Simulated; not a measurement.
# SnO2: two normal modes frozen in, part 3 of 3

A grid of calculations on SnO2 (P6_3/mmc, No. 194; 6 atoms in the cell), to see where the energy is lowest and how it rises around there.

DFT PBE+D3(BJ), scalar-relativistic, plane waves, PAW. Earlier steps stand in the parts before.

## Step 15: The run at (0.000 Å, −0.159 Å)

File input.yaml:

```yaml
crystal:
  lattice:
    - [3.2111798104, 0.0, 0.0]
    - [-1.6055899052, 2.7809632919, 0.0]
    - [0.0, 0.0, 10.3330629359]
  atoms:
    - { symbol: Sn, position: [-0.0281400332, -0.0562800665, 0.5] }
    - { symbol: Sn, position: [0.0281400332, 0.0562800665, 0.0] }
    - { symbol: O, position: [0.638169347, 0.2763386939, 0.4017901351] }
    - { symbol: O, position: [0.6951639864, 0.3903279727, 0.0982098649] }
    - { symbol: O, position: [0.3048360136, 0.6096720273, 0.5982098649] }
    - { symbol: O, position: [0.361830653, 0.7236613061, 0.9017901351] }
basis:
  ecutwfc: 520.0
kpoints:
  mp_grid: { grid: [12, 12, 4] }
hamiltonian:
  xc: pbe
  dispersion: d3bj
scf:
  occupations: { method: gaussian, width: 0.05 }
output:
  forces: true
  stress: true
  eigenvalues: true
```

The run is started by

```console
> dft run input.yaml --threads 2 --pin off --max-ram 4096MiB --backend cpu --events-out ev --progress --plain --runs-dir out
```

Output, cut to the lines that bear on the results:

```text
Warning: RAYON_NUM_THREADS=2 ignored (pool sized by the plan → 2); use --threads N
[...]
Pseudopotentials: kind: paw
Pseudopotential: Sn, paw, valence charge 14, recommended cutoff 420 eV (normal), Sn.paw
Pseudopotential: O, paw, valence charge 6, recommended cutoff 420 eV (normal), O.paw
Functional definition: PBE
[...]
Crystal: 6 atoms, lattice volume = 92.276 Å³
[...]
  atom   3  O     -0.00000000    -0.00225631    -0.00405378
  atom   4  O     -0.00000000     0.00378805     0.00429973
  atom   5  O      0.00000000    -0.00378805     0.00429973
  atom   6  O      0.00000000     0.00225631    -0.00405378
[...]
--- Stress (GPa, compression-positive) ---
        0.009117       0.000000      -0.000000
        0.000000       0.044410       0.000000
       -0.000000       0.000000      -0.121599
  P = ⅓ Tr σ = -0.0227 GPa (-0.227 kbar)
--- Band table (eV; the first three rows and the last of 129) ---
[...]
```

Run time: 23 s. Hardware: 2 threads of Arm Neoverse V1, shared host; peak memory 0.61 GiB.

That is −5.9 meV from the zero.

## Step 16: The map

25 points were computed, 56 more follow by symmetry. Energies in meV, from the relaxed high-symmetry cell:

```
amplitude of mode 2 (21i cm⁻¹), largest displacement (Å) ↓, amplitude of mode 1 (21i cm⁻¹), largest displacement (Å) →  −0.634  −0.475  −0.317  −0.159  0.000  0.159  0.317  0.475  0.634
                                                                                                                 0.634   −64.4   −62.6   −60.3   −58.3  −57.5  −58.3  −60.3  −62.6  −64.4
                                                                                                                 0.475   −66.6   −59.5   −50.7   −43.5  −40.7  −43.5  −50.7  −59.5  −66.6
                                                                                                                 0.317   −63.0   −51.5   −37.3   −25.7  −21.3  −25.7  −37.3  −51.5  −63.0
                                                                                                                 0.159   −58.1   −43.6   −25.8   −11.4   −5.9  −11.4  −25.8  −43.6  −58.1
                                                                                                                 0.000   −55.9   −40.4   −21.3    −5.9    0.0   −5.9  −21.3  −40.4  −55.9
                                                                                                                −0.159   −58.1   −43.6   −25.8   −11.4   −5.9  −11.4  −25.8  −43.6  −58.1
                                                                                                                −0.317   −63.0   −51.5   −37.3   −25.7  −21.3  −25.7  −37.3  −51.5  −63.0
                                                                                                                −0.475   −66.6   −59.5   −50.7   −43.5  −40.7  −43.5  −50.7  −59.5  −66.6
                                                                                                                −0.634   −64.4   −62.6   −60.3   −58.3  −57.5  −58.3  −60.3  −62.6  −64.4
```

The pressure (GPa) at each point:

| amplitude of mode 2 (21i cm⁻¹), largest displacement (Å) ↓, amplitude of mode 1 (21i cm⁻¹), largest displacement (Å) → | −0.634 | −0.475 | −0.317 | −0.159 | 0.000 | 0.159 | 0.317 | 0.475 | 0.634 |
| --- | --- | --- | --- | --- | --- | --- | --- | --- | --- |
| 0.634 | −0.26 | −0.26 | −0.25 | −0.24 | −0.23 | −0.24 | −0.25 | −0.26 | −0.26 |
| 0.475 | −0.27 | −0.24 | −0.21 | −0.18 | −0.17 | −0.18 | −0.21 | −0.24 | −0.27 |
| 0.317 | −0.26 | −0.21 | −0.15 | −0.10 | −0.09 | −0.10 | −0.15 | −0.21 | −0.26 |
| 0.159 | −0.24 | −0.18 | −0.11 | −0.05 | −0.02 | −0.05 | −0.11 | −0.18 | −0.24 |
| 0.000 | −0.23 | −0.17 | −0.09 | −0.02 | 0.00 | −0.02 | −0.09 | −0.17 | −0.23 |
| −0.159 | −0.24 | −0.18 | −0.11 | −0.05 | −0.02 | −0.05 | −0.11 | −0.18 | −0.24 |
| −0.317 | −0.26 | −0.21 | −0.15 | −0.10 | −0.09 | −0.10 | −0.15 | −0.21 | −0.26 |
| −0.475 | −0.27 | −0.24 | −0.21 | −0.18 | −0.17 | −0.18 | −0.21 | −0.24 | −0.27 |
| −0.634 | −0.26 | −0.26 | −0.25 | −0.24 | −0.23 | −0.24 | −0.25 | −0.26 | −0.26 |

## Step 17: All atoms set free at the map's lowest point

File input.yaml:

```yaml
crystal:
  lattice:
    - [3.2111798104, 0.0, 0.0]
    - [-1.6055899052, 2.7809632919, 0.0]
    - [0.0, 0.0, 10.3330629359]
  atoms:
    - { symbol: Sn, position: [-0.2793799689, -0.1688401995, 0.5] }
    - { symbol: Sn, position: [0.2793799689, 0.1688401995, 0.0] }
    - { symbol: O, position: [0.3837394852, 0.1623494151, 0.4017901351] }
    - { symbol: O, position: [0.9495938482, 0.5043172515, 0.0982098649] }
    - { symbol: O, position: [0.0504061518, 0.4956827485, 0.5982098649] }
    - { symbol: O, position: [0.6162605148, 0.8376505849, 0.9017901351] }
basis:
  ecutwfc: 520.0
kpoints:
  mp_grid: { grid: [12, 12, 4] }
hamiltonian:
  xc: pbe
  dispersion: d3bj
scf:
  occupations: { method: gaussian, width: 0.05 }
output:
  forces: true
  stress: true
  eigenvalues: true
relax:
  adjacent_minimum: "off"
  f_tol: 0.01
  max_steps: 50
```

The run is started by

```console
> dft run input.yaml --threads 2 --pin off --max-ram 4096MiB --backend cpu --events-out ev --progress --plain --runs-dir out
```

Output, cut to the lines that bear on the results:

```text
Warning: output.stress: scf.convergence.dr2_threshold = 1e-7 eV (the SCF's general default) is looser than the 6e-10 eV advised for a printed stress (1e-10 eV for each atom of the cell: 6). What an SCF threshold leaves in a stress goes as its square root, and in the free energy as the [...]
Warning: RAYON_NUM_THREADS=2 ignored (pool sized by the plan → 2); use --threads N
[...]
[... 3 set-up lines as earlier in the session ...]
[...]
--- Relaxed structure (6 steps of the walk, 6 accepted, 0 SCFs on fresh bases) ---
  F+E_penalty+E_count = -14318.07963040 eV   max|allowed force component| = 1.396e-3 eV/Å
  atoms:
    - { symbol: Sn, position: [-0.33475799005413853, -0.16754465295262755, 0.5000485724156997] }
    - { symbol: Sn, position: [0.33475799005413853, 0.16754465295262755, 4.857241569955409e-5] }
    - { symbol: O, position: [0.33195406487443974, 0.16581060076778106, 0.40140474433982615] }
    - { symbol: O, position: [1.0014144470693052, 0.500864226941413, 0.09854668324447449] }
    - { symbol: O, position: [-0.0014144470693050193, 0.499135773058587, 0.5985466832444746] }
    - { symbol: O, position: [0.6680459351255603, 0.834189399232219, 0.901404744339826] }
```

Run time: 4.4 min. Hardware: 2 threads of Arm Neoverse V1, shared host; peak memory 0.89 GiB.

Relaxation path:

| step | E - E(step 1) (eV/cell) | largest force component (eV/Å) |
| --- | --- | --- |
| 1 | 0.0000 | 0.1126 |
| 2 | -0.0030 | 0.0687 |
| 3 | -0.0048 | 0.0074 |
| 4 | -0.0048 | 0.0074 |
| 5 | -0.0049 | 0.0062 |
| 6 | -0.0049 | 0.0014 |

Step 1 is the start.

## Step 18: Results

What follows sums up all 3 parts. Changes of volume or cell count from the first structure of part 1.

| quantity | value |
| --- | --- |
| relaxed cell | a = 3.211 Å, b = 3.211 Å, c = 10.333 Å, α = 90.00°, β = 90.00°, γ = 120.00° |
| space group (0.01 Å) | P6_3/mmc (No. 194) |
| volume | 15.38 Å³/atom |
| lowest point | (−0.634 Å, −0.475 Å), −66.6 meV |
| highest computed point | (0.000 Å, 0.000 Å), 66.6 meV above the lowest |
| modes | 18 from 21i to 534 cm⁻¹ |
| pressure (GPa) | −0.27 at (−0.634 Å, −0.475 Å) to 0.00 at (0.000 Å, 0.000 Å); −0.27 at the lowest point |
| time for all points | 15 min on 2 threads, shared host |

In words: The cell shrank by 5.4 % in volume on relaxing. The shape changed too: the edges of the input's cell moved by -0.6, -0.6, -4.2 %. 2 modes are unstable at this geometry, the strongest at 21i cm⁻¹. The lowest computed point is at (−0.634 Å, −0.475 Å), −66.6 meV from the relaxed high-symmetry cell. It lies at the edge of the scanned range, so the true minimum may lie outside. Relaxing all atoms from the lowest point lowers the energy by a further 4.9 meV. The highest computed point, (0.000 Å, 0.000 Å), lies 66.6 meV above the lowest. A rigid map gives upper bounds: relaxing the other coordinates can only lower a point. The reference is no minimum along the unstable mode, and wells on the map were not tested along the other modes.
